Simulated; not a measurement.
# GaH3 (singlet): one geometry, many settings, part 2 of 2

Gaussian basis; the settings change from run to run. The steps go on from the part before.

## 9. MRCISD+Q(2,6)/def2-SVP

Contents of in.yaml:

```yaml
crystal:
  periodic: [false, false, false]
  atoms:
    - {symbol: Ga, position_ang: [0.000000, 0.025333, 0.000000]}
    - {symbol: H, position_ang: [0.000000, -2.047258, 0.000000]}
    - {symbol: H, position_ang: [0.000000, 0.147438, -1.527170]}
    - {symbol: H, position_ang: [0.000000, 0.147438, 1.527170]}
basis:
  gaussian: {orbitals: def2-SVP}
correlation: {method: fic_mrcisd_q, electrons: outside_noble_gas, active_space: {window: {electrons: 2, orbitals: 6}, states: [{multiplicity: 1, weights: [1, 1, 1, 0.5]}]}}
```

Launch:

```console
> dft run in.yaml --threads 1 --pin off --events-out ev --progress --plain --max-ram 2393MiB
```

The program printed:

```text
Functional definition: HF
  name "HF"
  cite "Fock, Z. Phys. 61, 126 (1930) doi:10.1007/BF01340294"
  parent pbe
  exchange = exact_x
  correlation = 0
784 factors; integrals over basis functions are off by at most 2.2e-7 eV
mean field evaluation 1: about -52371.6848 eV, gradient 1.2e1 eV
mean field evaluation 2: about -52371.6935 eV, gradient 1.2e1 eV
mean field evaluation 4: about -52372.3909 eV, gradient 2.0e0 eV
mean field evaluation 8: about -52372.3982 eV, gradient 1.6e-4 eV
mean field -52372.39822385 eV, -1924.6501354398 hartree, gradient 2.3e-6 eV, S^2 0.000000; 0 other end points of the search recorded, 0 dependent functions left out
reference -52372.39822385 eV, -1924.6501354398 hartree; 17, 17 occupied and 30, 30 virtual orbitals, 784 factors
state -52372.91589717 eV, -1924.6691595836 hartree
state -52370.04485796 eV, -1924.5636508388 hartree
state -52368.05487356 eV, -1924.4905202609 hartree
state -52365.15683098 eV, -1924.3840191602 hartree
contracted CI cycle   1: correlation 0.00000000 eV, 0.0000000000 hartree, residual 1.09e1 eV
contracted CI cycle   2: correlation -2.14729744 eV, -0.0789117254 hartree, residual 2.08e0 eV
contracted CI cycle   3: correlation -2.23106844 eV, -0.0819902528 hartree, residual 6.68e-1 eV
contracted CI cycle   4: correlation -2.23911852 eV, -0.0822860879 hartree, residual 2.46e-1 eV
contracted CI cycle   5: correlation -2.24026545 eV, -0.0823282368 hartree, residual 9.29e-2 eV
contracted CI cycle   6: correlation -2.24043289 eV, -0.0823343902 hartree, residual 3.73e-2 eV
contracted CI cycle   7: correlation -2.24045938 eV, -0.0823353637 hartree, residual 1.42e-2 eV
contracted CI cycle   8: correlation -2.24046245 eV, -0.0823354765 hartree, residual 4.27e-3 eV
contracted CI cycle   9: correlation -2.24046274 eV, -0.0823354871 hartree, residual 1.34e-3 eV
contracted CI cycle  10: correlation -2.24046277 eV, -0.0823354882 hartree, residual 3.83e-4 eV
state -52372.91589717 eV, -1924.6691595836 hartree; corrected -52375.28632638 eV, -1924.7562712502 hartree
contracted CI cycle   1: correlation 0.00000000 eV, 0.0000000000 hartree, residual 1.05e1 eV
contracted CI cycle   2: correlation -2.15440435 eV, -0.0791728997 hartree, residual 1.98e0 eV
contracted CI cycle   3: correlation -2.24287763 eV, -0.0824242328 hartree, residual 6.27e-1 eV
contracted CI cycle   4: correlation -2.25109415 eV, -0.0827261843 hartree, residual 2.18e-1 eV
contracted CI cycle   5: correlation -2.25209234 eV, -0.0827628668 hartree, residual 7.80e-2 eV
contracted CI cycle   6: correlation -2.25223748 eV, -0.0827682007 hartree, residual 3.16e-2 eV
contracted CI cycle   7: correlation -2.25225792 eV, -0.0827689519 hartree, residual 1.08e-2 eV
contracted CI cycle   8: correlation -2.25225978 eV, -0.0827690202 hartree, residual 3.28e-3 eV
contracted CI cycle   9: correlation -2.25225998 eV, -0.0827690275 hartree, residual 1.01e-3 eV
contracted CI cycle  10: correlation -2.25226000 eV, -0.0827690282 hartree, residual 3.30e-4 eV
state -52370.04485796 eV, -1924.5636508388 hartree; corrected -52372.44244068 eV, -1924.6517603783 hartree
contracted CI cycle   1: correlation 0.00000000 eV, 0.0000000000 hartree, residual 1.09e1 eV
contracted CI cycle   2: correlation -2.20968205 eV, -0.0812043175 hartree, residual 1.94e0 eV
contracted CI cycle   3: correlation -2.29371445 eV, -0.0842924515 hartree, residual 6.82e-1 eV
contracted CI cycle   4: correlation -2.30408132 eV, -0.0846734267 hartree, residual 2.57e-1 eV
contracted CI cycle   5: correlation -2.30563320 eV, -0.0847304572 hartree, residual 1.04e-1 eV
contracted CI cycle   6: correlation -2.30589427 eV, -0.0847400513 hartree, residual 5.07e-2 eV
contracted CI cycle   7: correlation -2.30595203 eV, -0.0847421740 hartree, residual 2.33e-2 eV
contracted CI cycle   8: correlation -2.30596230 eV, -0.0847425516 hartree, residual 7.98e-3 eV
contracted CI cycle   9: correlation -2.30596347 eV, -0.0847425944 hartree, residual 2.78e-3 eV
contracted CI cycle  10: correlation -2.30596360 eV, -0.0847425993 hartree, residual 9.45e-4 eV
state -52368.05487356 eV, -1924.4905202609 hartree; corrected -52370.51684831 eV, -1924.5809961642 hartree
contracted CI cycle   1: correlation 0.00000000 eV, 0.0000000000 hartree, residual 1.08e1 eV
contracted CI cycle   2: correlation -2.20770513 eV, -0.0811316671 hartree, residual 2.16e0 eV
contracted CI cycle   3: correlation -2.31257840 eV, -0.0849856887 hartree, residual 8.03e-1 eV
contracted CI cycle   4: correlation -2.32684996 eV, -0.0855101590 hartree, residual 3.18e-1 eV
contracted CI cycle   5: correlation -2.32903499 eV, -0.0855904572 hartree, residual 1.38e-1 eV
contracted CI cycle   6: correlation -2.32941109 eV, -0.0856042786 hartree, residual 5.20e-2 eV
contracted CI cycle   7: correlation -2.32946560 eV, -0.0856062820 hartree, residual 1.92e-2 eV
contracted CI cycle   8: correlation -2.32947230 eV, -0.0856065279 hartree, residual 6.26e-3 eV
contracted CI cycle   9: correlation -2.32947303 eV, -0.0856065548 hartree, residual 2.46e-3 eV
contracted CI cycle  10: correlation -2.32947315 eV, -0.0856065591 hartree, residual 9.27e-4 eV
contracted CI cycle  11: correlation -2.32947316 eV, -0.0856065597 hartree, residual 3.32e-4 eV
state -52365.15683098 eV, -1924.3840191602 hartree; corrected -52367.65321454 eV, -1924.4757595641 hartree
Total energy: -52372.02063504 eV, -1924.6362593071 hartree
```

It took 5.5 s on 1 thread of Arm Neoverse V2, shared host.

From the report: 26 determinants; active occupations (of the averaged states) 1.24, 0.29, 0.29, 0.16, 0.03, 0.00.

## 10. CCSDT(Q)/B on UHF/6-31G

Contents of in.yaml:

```yaml
crystal:
  periodic: [false, false, false]
  atoms:
    - {symbol: Ga, position_ang: [0.000000, 0.025333, 0.000000]}
    - {symbol: H, position_ang: [0.000000, -2.047258, 0.000000]}
    - {symbol: H, position_ang: [0.000000, 0.147438, -1.527170]}
    - {symbol: H, position_ang: [0.000000, 0.147438, 1.527170]}
basis:
  gaussian: {orbitals: 6-31G}
magnetization: {spin_polarized: true, initial_magnetization: 0}
correlation: {method: ccsdt_q_b, electrons: valence}
scf: {lower_state_search: off}
```

The command is unchanged.

The program printed:

```text
Functional definition: HF
  name "HF"
  cite "Fock, Z. Phys. 61, 126 (1930) doi:10.1007/BF01340294"
  parent pbe
  exchange = exact_x
  correlation = 0
these checks for a lower state are left out or cut short: stability, starts, cluster_reference, orbital_swaps, neighbouring_geometries, increment
591 factors; integrals over basis functions are off by at most 2.5e-7 eV
mean field evaluation 1: about -52369.2902 eV, gradient 7.5e0 eV
mean field evaluation 2: about -52369.3057 eV, gradient 7.6e0 eV
mean field evaluation 4: about -52369.9410 eV, gradient 1.3e0 eV
mean field evaluation 8: about -52369.9477 eV, gradient 3.3e-4 eV
mean field -52369.94766418 eV, -1924.5600790333 hartree, gradient 1.5e-6 eV, S^2 0.000000; 0 other end points of the search recorded, 0 dependent functions left out
9 core orbitals not correlated: weight in the atoms' cores, before any rotation towards them, 1.000 or more for the frozen orbitals, at most 0.000 for the correlated occupied ones
reference -52369.94766418 eV, -1924.5600790333 hartree; 8, 8 occupied and 18, 18 virtual orbitals, 591 factors
second order -5.89978235 eV of doubles, -0.00000000 eV of singles
cycle   1  -5.69813019 eV  change    2.0e-1 eV  update   7.3e-2
cycle   2  -6.06773234 eV  change   -3.7e-1 eV  update   3.5e-2
cycle   3  -6.14492729 eV  change   -7.7e-2 eV  update   1.8e-2
cycle   4  -6.12974302 eV  change    1.5e-2 eV  update   5.0e-3
cycle   5  -6.13248899 eV  change   -2.7e-3 eV  update   2.5e-3
cycle   6  -6.13462309 eV  change   -2.1e-3 eV  update   9.9e-4
cycle   7  -6.13417107 eV  change    4.5e-4 eV  update   4.8e-4
cycle   8  -6.13397360 eV  change    2.0e-4 eV  update   2.5e-4
cycle   9  -6.13408984 eV  change   -1.2e-4 eV  update   1.0e-4
cycle  10  -6.13410637 eV  change   -1.7e-5 eV  update   4.5e-5
cycle  11  -6.13406970 eV  change    3.7e-5 eV  update   1.6e-5
cycle  12  -6.13406593 eV  change    3.8e-6 eV  update   7.1e-6
cycle  13  -6.13407142 eV  change   -5.5e-6 eV  update   2.6e-6
cycle  14  -6.13406939 eV  change    2.0e-6 eV  update   1.0e-6
cycle  15  -6.13406985 eV  change   -4.6e-7 eV  update   3.4e-7
perturbative correction 0.00014063 eV, 0.0000051679 hartree
Total energy: -52376.08159340 eV, -1924.7854967743 hartree
Checks for a lower state left out: stability, starts, cluster_reference, orbital_swaps, neighbouring_geometries, increment
```

It took 9.5 s on 1 thread of Arm Neoverse V2, shared host; peak memory 0.31 GiB.

From the report: ⟨S²⟩ of the determinant 0.000 (pure singlet: 0.00); correlation -6.1339 eV; T1 0.012; largest double amplitude 0.07.

## 11. The runs in one table

Where basis and cores are those of an earlier RCCSDT(Q)/aug-cc-pVDZ run (-52381.3450 eV), and the state is the same kind, the miss against it is given. † marks a result that the program doubts.

| level | correlated | functions | energy (eV) | from RCCSDT(Q) (meV) | time |
| --- | --- | --- | --- | --- | --- |
| MP2 on UHF/def2-SVP | valence | 47 | -52378.5572 |  | 0.33 s |
| NEVPT2(2,3)/cc-pVDZ (excited root 1 of an average) | valence | 42 | -52378.1656 |  | 1.1 s |
| MRCISD+Q(6,5)/cc-pVDZ † | outside noble gas | 42 | -52381.1688 |  | 1.8 s |
| MP2 on RHF/aug-cc-pVDZ | outside noble gas | 63 | -52380.5442 | 800.8 | 0.51 s |
| CCSD/def2-SVP (on r2SCAN orbitals) | valence | 47 | -52378.8134 |  | 6.5 s |
| HF/def2-mTZVP |  | 45 | -52379.0480 |  | 0.33 s |
| MP2 on RHF/6-31G* | valence | 41 | -52378.0996 |  | 0.15 s |
| MRCISD+Q(2,6)/def2-SVP (mean of several states) | outside noble gas | 47 | -52372.0206 |  | 5.5 s |
| CCSDT(Q)/B on UHF/6-31G | valence | 35 | -52376.0816 |  | 9.5 s |

## 12. Results

The summary covers parts 1 to 2.

```
quantity                           value
    runs                               9
quickest       MP2 on RHF/6-31G*, 0.15 s
 slowest  CCSDT(Q)/B on UHF/6-31G, 9.5 s
```

In words: Total energies in different bases, with other cores or another treatment of relativity can't be set against each other. CCSDT(Q)/B on UHF/6-31G took 64 times as long as MP2 on RHF/6-31G*; the jobs differ in more than the method.
